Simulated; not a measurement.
# BGeNH (doublet): correlated methods under varied settings at a displaced geometry (v1)

Aim: run BGeNH (doublet) at one geometry under a spread of methods and options, and see what each costs and gives.

Program: an electronic-structure code, Gaussian basis. Level of theory: the settings change from run to run. These are calculated values, not measurements.

18 further runs of the same task are left out: 7 that didn't finish, 11 set aside as unsound or not needed.

### Step 1. What is computed

The geometry is a PBE0/def2-TZVP stationary point (not a proven minimum) with its atoms shifted at random (size 0.040 Å). No spin-orbit coupling is included. The filled d shell of Ge may be among the frozen orbitals whatever the setting's name suggests; the logs give the count.

4 atoms, charge 0, spin multiplicity 2.

Atoms are counted from 1 here; the program's logs count them from 0.

Bond lengths: Ge1–B2 2.042 Å, Ge1–H4 1.569 Å, B2–N3 1.358 Å. Angles: B2–Ge1–H4 88.9°, Ge1–B2–N3 177.9°.

### Step 2. MRCISD+Q(9,6)/STO-3G

Contents of in.yaml:

```yaml
crystal:
  periodic: [false, false, false]
  atoms:
    - {symbol: Ge, position_ang: [-0.006043, -0.034543, 0.707392]}
    - {symbol: B, position_ang: [-0.006876, 0.023237, -1.334149]}
    - {symbol: N, position_ang: [0.041088, 0.050843, -2.690759]}
    - {symbol: H, position_ang: [-0.061689, 1.533662, 0.721431]}
basis:
  gaussian: {orbitals: STO-3G}
magnetization: {spin_polarized: false, initial_magnetization: 1}
correlation: {method: fic_mrcisd_q, electrons: all, active_space: {window: {electrons: 9, orbitals: 6}}}
```

Command:

```bash
> dft run in.yaml --threads 1 --pin off --events-out ev --progress --plain --max-ram 2393MiB
```

Log (excerpt; [...] marks lines left out):

```text
Functional definition: HF
  name "HF"
  cite "Fock, Z. Phys. 61, 126 (1930) doi:10.1007/BF01340294"
  parent pbe
[...]
322 factors; integrals over basis functions are off by at most 8.1e-5 eV
[...]
mean field -57968.49295234 eV, -2130.3028235426 hartree, gradient 1.2e-6 eV, S^2 0.750000; 11 other end points of the search recorded, 0 dependent functions left out
reference -57968.49295234 eV, -2130.3028235426 hartree; 23, 22 occupied and 6, 7 virtual orbitals, 322 factors
state -57969.78449407 eV, -2130.3502868258 hartree
contracted CI cycle   1: correlation 0.00000000 eV, 0.0000000000 hartree, residual 1.12e1 eV
contracted CI cycle   2: correlation -2.66381195 eV, -0.0978932836 hartree, residual 3.01e0 eV
contracted CI cycle   3: correlation -2.88907708 eV, -0.1061716245 hartree, residual 1.04e0 eV
contracted CI cycle   4: correlation -2.91350493 eV, -0.1070693314 hartree, residual 4.67e-1 eV
contracted CI cycle   5: correlation -2.91781050 eV, -0.1072275581 hartree, residual 2.28e-1 eV
contracted CI cycle   6: correlation -2.91880396 eV, -0.1072640672 hartree, residual 1.18e-1 eV
contracted CI cycle   7: correlation -2.91905559 eV, -0.1072733142 hartree, residual 5.51e-2 eV
contracted CI cycle   8: correlation -2.91910960 eV, -0.1072752992 hartree, residual 2.48e-2 eV
contracted CI cycle   9: correlation -2.91912088 eV, -0.1072757137 hartree, residual 1.23e-2 eV
contracted CI cycle  10: correlation -2.91912354 eV, -0.1072758116 hartree, residual 6.18e-3 eV
contracted CI cycle  11: correlation -2.91912428 eV, -0.1072758387 hartree, residual 3.16e-3 eV
state -57969.78449407 eV, -2130.3502868258 hartree; corrected -57972.99055323 eV, -2130.4681073268 hartree
state -57968.86000219 eV, -2130.3163123759 hartree
contracted CI cycle   1: correlation 0.00000000 eV, 0.0000000000 hartree, residual 1.31e1 eV
contracted CI cycle   2: correlation -3.41241037 eV, -0.1254037682 hartree, residual 3.44e0 eV
contracted CI cycle   3: correlation -3.71683251 eV, -0.1365910752 hartree, residual 1.31e0 eV
contracted CI cycle   4: correlation -3.75836758 eV, -0.1381174611 hartree, residual 4.81e-1 eV
contracted CI cycle   5: correlation -3.76335982 eV, -0.1383009225 hartree, residual 2.14e-1 eV
contracted CI cycle   6: correlation -3.76417113 eV, -0.1383307377 hartree, residual 8.93e-2 eV
contracted CI cycle   7: correlation -3.76429310 eV, -0.1383352199 hartree, residual 3.75e-2 eV
contracted CI cycle   8: correlation -3.76431867 eV, -0.1383361597 hartree, residual 1.37e-2 eV
contracted CI cycle   9: correlation -3.76432270 eV, -0.1383363078 hartree, residual 7.41e-3 eV
contracted CI cycle  10: correlation -3.76432368 eV, -0.1383363438 hartree, residual 3.39e-3 eV
contracted CI cycle  11: correlation -3.76432389 eV, -0.1383363514 hartree, residual 1.53e-3 eV
state -57968.86000219 eV, -2130.3163123759 hartree; corrected -57973.04864651 eV, -2130.4702422155 hartree
state -57968.86000219 eV, -2130.3163123759 hartree; corrected -57973.04864651 eV, -2130.4702422155 hartree
WARN: the results are in doubt because another end's mean lies 0.924 eV lower, and its corrected mean 0.058 eV higher
Total energy: -57973.04864651 eV, -2130.4702422155 hartree
In doubt: another end's mean lies 0.924 eV lower, and its corrected mean 0.058 eV higher
```

Wall time 3.3 s (1 thread of Arm Neoverse V1, shared host).

From the report: 90 determinants; active occupations 2.00, 2.00, 1.99, 1.95, 1.01, 0.06. The program marks this result as in doubt; its last lines say why.

### Step 3. MP2 on ROHF/def2-SVP

in.yaml, as its differences from that of step 2:

```diff
@@ -8,4 +8,6 @@
 basis:
-  gaussian: {orbitals: STO-3G}
+  gaussian: {orbitals: def2-SVP}
 magnetization: {spin_polarized: false, initial_magnetization: 1}
-correlation: {method: fic_mrcisd_q, electrons: all, active_space: {window: {electrons: 9, orbitals: 6}}}
+correlation: {method: mp2, electrons: outside_noble_gas}
+scf: {lower_state_search: off}
+output: {forces: true}
```

The command is unchanged.

Log (excerpt; [...] marks lines left out):

```text
Functional definition: HF
  name "HF"
  cite "Fock, Z. Phys. 61, 126 (1930) doi:10.1007/BF01340294"
  parent pbe
[...]
653 factors; integrals over basis functions are off by at most 1.5e-3 eV
[...]
mean field -58630.61219992 eV, -2154.6352570908 hartree, gradient 8.1e-6 eV, S^2 0.750000; 0 other end points of the search recorded, 0 dependent functions left out
16 core orbitals not correlated: weight in the atoms' cores, before any rotation towards them, 0.999 or more for the frozen orbitals, at most 0.000 for the correlated occupied ones
reference -58630.61219992 eV, -2154.6352570908 hartree; 7, 6 occupied and 42, 43 virtual orbitals, 653 factors
second order -7.49076888 eV of doubles, -0.05166009 eV of singles
[...]
Total energy: -58638.15462888 eV, -2154.9124362427 hartree
Atom 0 at    -0.006043    -0.034543     0.707392 Å, force    -0.001392    -0.288259     0.395264 eV/Å
Atom 1 at    -0.006876     0.023237    -1.334149 Å, force     0.084031     0.176172    -1.920564 eV/Å
Atom 2 at     0.041088     0.050843    -2.690759 Å, force    -0.072677    -0.103042     1.542671 eV/Å
Atom 3 at    -0.061689     1.533662     0.721431 Å, force    -0.009962     0.215129    -0.017371 eV/Å
Dipole moment:    -0.015317     0.016306     0.551675 e Å
Checks for a lower state left out: starts, cluster_reference, orbital_swaps, neighbouring_geometries, increment
```

Run time: 2.6 s. Hardware: 1 thread of Arm Neoverse V1, shared host.

### Step 4. HF/cc-pVDZ

in.yaml, as its differences from that of step 3:

```diff
@@ -8,6 +8,5 @@
 basis:
-  gaussian: {orbitals: def2-SVP}
+  gaussian: {orbitals: cc-pVDZ, fitting: {mean_field: def2-universal-jkfit}}
 magnetization: {spin_polarized: false, initial_magnetization: 1}
-correlation: {method: mp2, electrons: outside_noble_gas}
-scf: {lower_state_search: off}
-output: {forces: true}
+hamiltonian: {xc: hf}
+output: {forces: true, orbitals: {seedname: orbitals}}
```

The command is unchanged.

Log (excerpt; [...] marks lines left out):

```text
Functional definition: HF
  name "HF"
  cite "Fock, Z. Phys. 61, 126 (1930) doi:10.1007/BF01340294"
  parent pbe
[...]
436 factors; integrals over basis functions are off by at most 4.0e-1 eV
[...]
mean field -58638.94113904 eV, -2154.9413399580 hartree, gradient 8.8e-6 eV, S^2 0.750000; 5 other end points of the search recorded, 0 dependent functions left out
[...]
reference -58638.94113904 eV, -2154.9413399580 hartree; 23, 22 occupied and 37, 38 virtual orbitals, 436 factors
Total energy: -58638.94113904 eV, -2154.9413399580 hartree
Atom 0 at    -0.006043    -0.034543     0.707392 Å, force    -0.009862    -0.184719     0.707162 eV/Å
Atom 1 at    -0.006876     0.023237    -1.334149 Å, force     0.165301     0.128854    -4.235136 eV/Å
Atom 2 at     0.041088     0.050843    -2.690759 Å, force    -0.147612    -0.117847     3.471793 eV/Å
Atom 3 at    -0.061689     1.533662     0.721431 Å, force    -0.007827     0.173712     0.056181 eV/Å
Dipole moment:    -0.020065     0.016218     0.687005 e Å
```

Wall time 4.1 s (1 thread of Arm Neoverse V1, shared host).

### Step 5. HF/cc-pVDZ

in.yaml, as its differences from that of step 4:

```diff
@@ -8,5 +8,5 @@
 basis:
-  gaussian: {orbitals: cc-pVDZ, fitting: {mean_field: def2-universal-jkfit}}
+  gaussian: {orbitals: cc-pVDZ, point_charges: [{charge: 0.50, position_ang: [2.634, -0.981, -0.081]}]}
 magnetization: {spin_polarized: false, initial_magnetization: 1}
 hamiltonian: {xc: hf}
-output: {forces: true, orbitals: {seedname: orbitals}}
+output: {orbitals: {seedname: orbitals}}
```

Same command.

Log (excerpt; [...] marks lines left out):

```text
Functional definition: HF
  name "HF"
  cite "Fock, Z. Phys. 61, 126 (1930) doi:10.1007/BF01340294"
  parent pbe
[...]
640 factors; integrals over basis functions are off by at most 1.1e-3 eV
[...]
mean field -58638.69667756 eV, -2154.9323561640 hartree, gradient 9.6e-6 eV, S^2 0.750000; 6 other end points of the search recorded, 0 dependent functions left out
reference -58638.69667756 eV, -2154.9323561640 hartree; 23, 22 occupied and 37, 38 virtual orbitals, 640 factors
Total energy: -58638.69667756 eV, -2154.9323561640 hartree
```

It took 5.5 s on 1 thread of Arm Neoverse V1, shared host.

### Step 6. CASSCF(7,7)/6-31G

in.yaml, as its differences from that of step 5:

```diff
@@ -8,5 +8,5 @@
 basis:
-  gaussian: {orbitals: cc-pVDZ, point_charges: [{charge: 0.50, position_ang: [2.634, -0.981, -0.081]}]}
+  gaussian: {orbitals: 6-31G}
 magnetization: {spin_polarized: false, initial_magnetization: 1}
-hamiltonian: {xc: hf}
-output: {orbitals: {seedname: orbitals}}
+correlation: {active_space: {window: {electrons: 7, orbitals: 7}}}
+output: {forces: true}
```

The command is unchanged.

Log (excerpt; [...] marks lines left out):

```text
Functional definition: HF
  name "HF"
  cite "Fock, Z. Phys. 61, 126 (1930) doi:10.1007/BF01340294"
  parent pbe
[...]
540 factors; integrals over basis functions are off by at most 4.4e-4 eV
[...]
mean field -58629.41695383 eV, -2154.5913326071 hartree, gradient 3.4e-6 eV, S^2 0.750000; 8 other end points of the search recorded, 0 dependent functions left out
reference -58629.41695383 eV, -2154.5913326071 hartree; 23, 22 occupied and 26, 27 virtual orbitals, 540 factors
state -58631.98668782 eV, -2154.6857685894 hartree
[...]
Total energy: -58631.98668782 eV, -2154.6857685894 hartree
Atom 0 at    -0.006043    -0.034543     0.707392 Å, force    -0.006589    -0.301920     0.487908 eV/Å
Atom 1 at    -0.006876     0.023237    -1.334149 Å, force     0.046001    -0.049376    -0.600770 eV/Å
Atom 2 at     0.041088     0.050843    -2.690759 Å, force    -0.025639    -0.015786    -0.011682 eV/Å
Atom 3 at    -0.061689     1.533662     0.721431 Å, force    -0.013773     0.367081     0.124544 eV/Å
Dipole moment:    -0.016500     0.047516     0.453767 e Å
```

Run time: 13 s. Hardware: 1 thread of Arm Neoverse V1, shared host.

From the report: 1,225 determinants; active occupations 1.99, 1.98, 1.92, 0.98, 0.08, 0.02, 0.02.

### Step 7. NEVPT4(SD)(5,8)/STO-3G

in.yaml, as its differences from that of step 6:

```diff
@@ -8,5 +8,4 @@
 basis:
-  gaussian: {orbitals: 6-31G}
+  gaussian: {orbitals: STO-3G}
 magnetization: {spin_polarized: false, initial_magnetization: 1}
-correlation: {active_space: {window: {electrons: 7, orbitals: 7}}}
-output: {forces: true}
+correlation: {method: fic_nevpt4_sd, electrons: outside_noble_gas, active_space: {window: {electrons: 5, orbitals: 8}}}
```

Launched as before.

Log (excerpt; [...] marks lines left out):

```text
Functional definition: HF
  name "HF"
  cite "Fock, Z. Phys. 61, 126 (1930) doi:10.1007/BF01340294"
  parent pbe
[...]
322 factors; integrals over basis functions are off by at most 8.1e-5 eV
[...]
mean field -57968.49295234 eV, -2130.3028235426 hartree, gradient 1.2e-6 eV, S^2 0.750000; 11 other end points of the search recorded, 0 dependent functions left out
reference -57968.49295234 eV, -2130.3028235426 hartree; 23, 22 occupied and 6, 7 virtual orbitals, 322 factors
state -57971.03928009 eV, -2130.3963993617 hartree
state -57971.03928009 eV, -2130.3963993617 hartree; corrected -57972.74587802 eV, -2130.4591156788 hartree
state -57970.61020649 eV, -2130.3806311974 hartree
state -57970.61020649 eV, -2130.3806311974 hartree; corrected -57972.80150342 eV, -2130.4611598746 hartree
state -57970.61020649 eV, -2130.3806311974 hartree; corrected -57972.80150342 eV, -2130.4611598746 hartree
the orbitals are reached from a further start. From the first start the search ends at -57971.03920653 eV, -2130.3963966582 hartree
WARN: the results are in doubt because another end's mean lies 0.429 eV lower, and its corrected mean 0.056 eV higher
Total energy: -57972.80150342 eV, -2130.4611598746 hartree
In doubt: another end's mean lies 0.429 eV lower, and its corrected mean 0.056 eV higher
```

Run time: 9 s. Hardware: 1 thread of Arm Neoverse V1, shared host; peak memory 0.25 GiB.

From the report: 1,568 determinants; active occupations 1.93, 1.86, 0.99, 0.13, 0.05, 0.03, 0.01, 0.00. The program marks this result as in doubt; its last lines say why.

### Step 8. HF/def2-SVP

in.yaml, as its differences from that of step 7:

```diff
@@ -8,4 +8,5 @@
 basis:
-  gaussian: {orbitals: STO-3G}
+  gaussian: {orbitals: def2-SVP}
 magnetization: {spin_polarized: false, initial_magnetization: 1}
-correlation: {method: fic_nevpt4_sd, electrons: outside_noble_gas, active_space: {window: {electrons: 5, orbitals: 8}}}
+hamiltonian: {xc: hf}
+output: {orbitals: {seedname: orbitals}}
```

Same command.

Log (excerpt; [...] marks lines left out):

```text
Functional definition: HF
  name "HF"
  cite "Fock, Z. Phys. 61, 126 (1930) doi:10.1007/BF01340294"
  parent pbe
[...]
653 factors; integrals over basis functions are off by at most 1.5e-3 eV
[...]
mean field -58630.61219992 eV, -2154.6352570908 hartree, gradient 7.9e-6 eV, S^2 0.750000; 6 other end points of the search recorded, 0 dependent functions left out
reference -58630.61219992 eV, -2154.6352570908 hartree; 23, 22 occupied and 42, 43 virtual orbitals, 653 factors
Total energy: -58630.61219992 eV, -2154.6352570908 hartree
```

Run time: 6 s. Hardware: 1 thread of Arm Neoverse V1, shared host.

### Step 9. CCSDT on ROHF/6-31G

in.yaml, as its differences from that of step 8:

```diff
@@ -8,5 +8,4 @@
 basis:
-  gaussian: {orbitals: def2-SVP}
+  gaussian: {orbitals: 6-31G}
 magnetization: {spin_polarized: false, initial_magnetization: 1}
-hamiltonian: {xc: hf}
-output: {orbitals: {seedname: orbitals}}
+correlation: {method: ccsdt, electrons: outside_noble_gas}
```

Launched as before.

Log (excerpt; [...] marks lines left out):

```text
Functional definition: HF
  name "HF"
  cite "Fock, Z. Phys. 61, 126 (1930) doi:10.1007/BF01340294"
  parent pbe
[...]
913 factors; integrals over basis functions are off by at most 1.1e-7 eV
[...]
mean field -58629.41720744 eV, -2154.5913419270 hartree, gradient 4.5e-6 eV, S^2 0.750000; 10 other end points of the search recorded, 0 dependent functions left out
[...]
determinant -58629.41720744 eV, -2154.5913419270 hartree, with singles and doubles -58635.18470252 eV, -2154.8032934619 hartree
determinant -58629.08086996 eV, -2154.5789817526 hartree, with singles and doubles -58634.73628676 eV, -2154.7868144865 hartree
determinant -58628.00675788 eV, -2154.5395088618 hartree, with singles and doubles -58634.41223809 eV, -2154.7749059176 hartree
determinant -58629.41720744 eV, -2154.5913419270 hartree, with singles and doubles -58635.22471356 eV, -2154.8047638405 hartree
determinant -58629.08086996 eV, -2154.5789817526 hartree, with singles and doubles -58634.75472754 eV, -2154.7874921730 hartree
16 core orbitals not correlated: weight in the atoms' cores, before any rotation towards them, 0.998 or more for the frozen orbitals, at most 0.001 for the correlated occupied ones
reference -58629.41720744 eV, -2154.5913419270 hartree; 7, 6 occupied and 26, 27 virtual orbitals, 913 factors
second order -4.97407711 eV of doubles, -0.01454891 eV of singles
cycle   1  -5.31991897 eV  change   -3.3e-1 eV  update   1.2e-1
[...]
cycle  43  -6.09166570 eV  change    9.6e-7 eV  update   8.8e-7
Total energy: -58635.50887314 eV, -2154.8152065125 hartree
```

Wall time 61 s (1 thread of Arm Neoverse V1, shared host); peak memory 0.27 GiB.

From the report: correlation -6.0917 eV; T1 0.062; largest double amplitude 0.12.

### Step 10. CISD/cc-pVDZ

in.yaml, as its differences from that of step 9:

```diff
@@ -8,4 +8,6 @@
 basis:
-  gaussian: {orbitals: 6-31G}
+  gaussian: {orbitals: cc-pVDZ}
 magnetization: {spin_polarized: false, initial_magnetization: 1}
-correlation: {method: ccsdt, electrons: outside_noble_gas}
+correlation: {active_space: {ras: {orbitals: [6, 1, 37], electrons: 13, max_holes: 2, max_particles: 2}, fixed_orbitals: true}}
+accuracy: high
+output: {forces: true}
```

Same command.

Log (excerpt; [...] marks lines left out):

```text
Functional definition: HF
  name "HF"
  cite "Fock, Z. Phys. 61, 126 (1930) doi:10.1007/BF01340294"
  parent pbe
[...]
1244 factors; integrals over basis functions are off by at most 4.4e-9 eV
[...]
mean field -58638.94302965 eV, -2154.9414094363 hartree, gradient 2.9e-8 eV, S^2 0.750000; 9 other end points of the search recorded, 0 dependent functions left out
reference -58638.94302965 eV, -2154.9414094363 hartree; 23, 22 occupied and 37, 38 virtual orbitals, 1244 factors
state -58646.60955028 eV, -2155.2231488732 hartree
[...]
Total energy: -58646.60955028 eV, -2155.2231488732 hartree
Atom 0 at    -0.006043    -0.034543     0.707392 Å, force    -0.000996    -0.330658     0.555485 eV/Å
Atom 1 at    -0.006876     0.023237    -1.334149 Å, force     0.099264     0.162037    -2.449745 eV/Å
Atom 2 at     0.041088     0.050843    -2.690759 Å, force    -0.086732    -0.099656     1.900052 eV/Å
Atom 3 at    -0.061689     1.533662     0.721431 Å, force    -0.011536     0.268278    -0.005792 eV/Å
Dipole moment:    -0.015633     0.001329     0.601303 e Å
```

It took 25 s on 1 thread of Arm Neoverse V1, shared host; peak memory 0.29 GiB.

From the report: 128,582 determinants.

### Step 11. The runs in one table

 † marks a result that the program doubts.

| level | correlated | functions | energy (eV) | time |
| --- | --- | --- | --- | --- |
| MRCISD+Q(9,6)/STO-3G † | all | 29 | -57973.0486 | 3.3 s |
| MP2 on ROHF/def2-SVP | outside noble gas | 65 | -58638.1546 | 2.6 s |
| HF/cc-pVDZ |  | 60 | -58638.9411 | 4.1 s |
| HF/cc-pVDZ (beside a point charge) |  | 60 | -58638.6967 | 5.5 s |
| CASSCF(7,7)/6-31G |  | 49 | -58631.9867 | 13 s |
| NEVPT4(SD)(5,8)/STO-3G † | outside noble gas | 29 | -57972.8015 | 9 s |
| HF/def2-SVP |  | 65 | -58630.6122 | 6 s |
| CCSDT on ROHF/6-31G | outside noble gas | 49 | -58635.5089 | 61 s |
| CISD/cc-pVDZ | outside noble gas | 60 | -58646.6096 | 25 s |

### Step 12. Results

```
quantity                        value
    runs                            9
quickest  MP2 on ROHF/def2-SVP, 2.6 s
 slowest    CCSDT on ROHF/6-31G, 61 s
```

**Reading.** Total energies in different bases, with other cores or another treatment of relativity can't be set against each other. CCSDT on ROHF/6-31G took 24 times as long as MP2 on ROHF/def2-SVP; the jobs differ in more than the method.
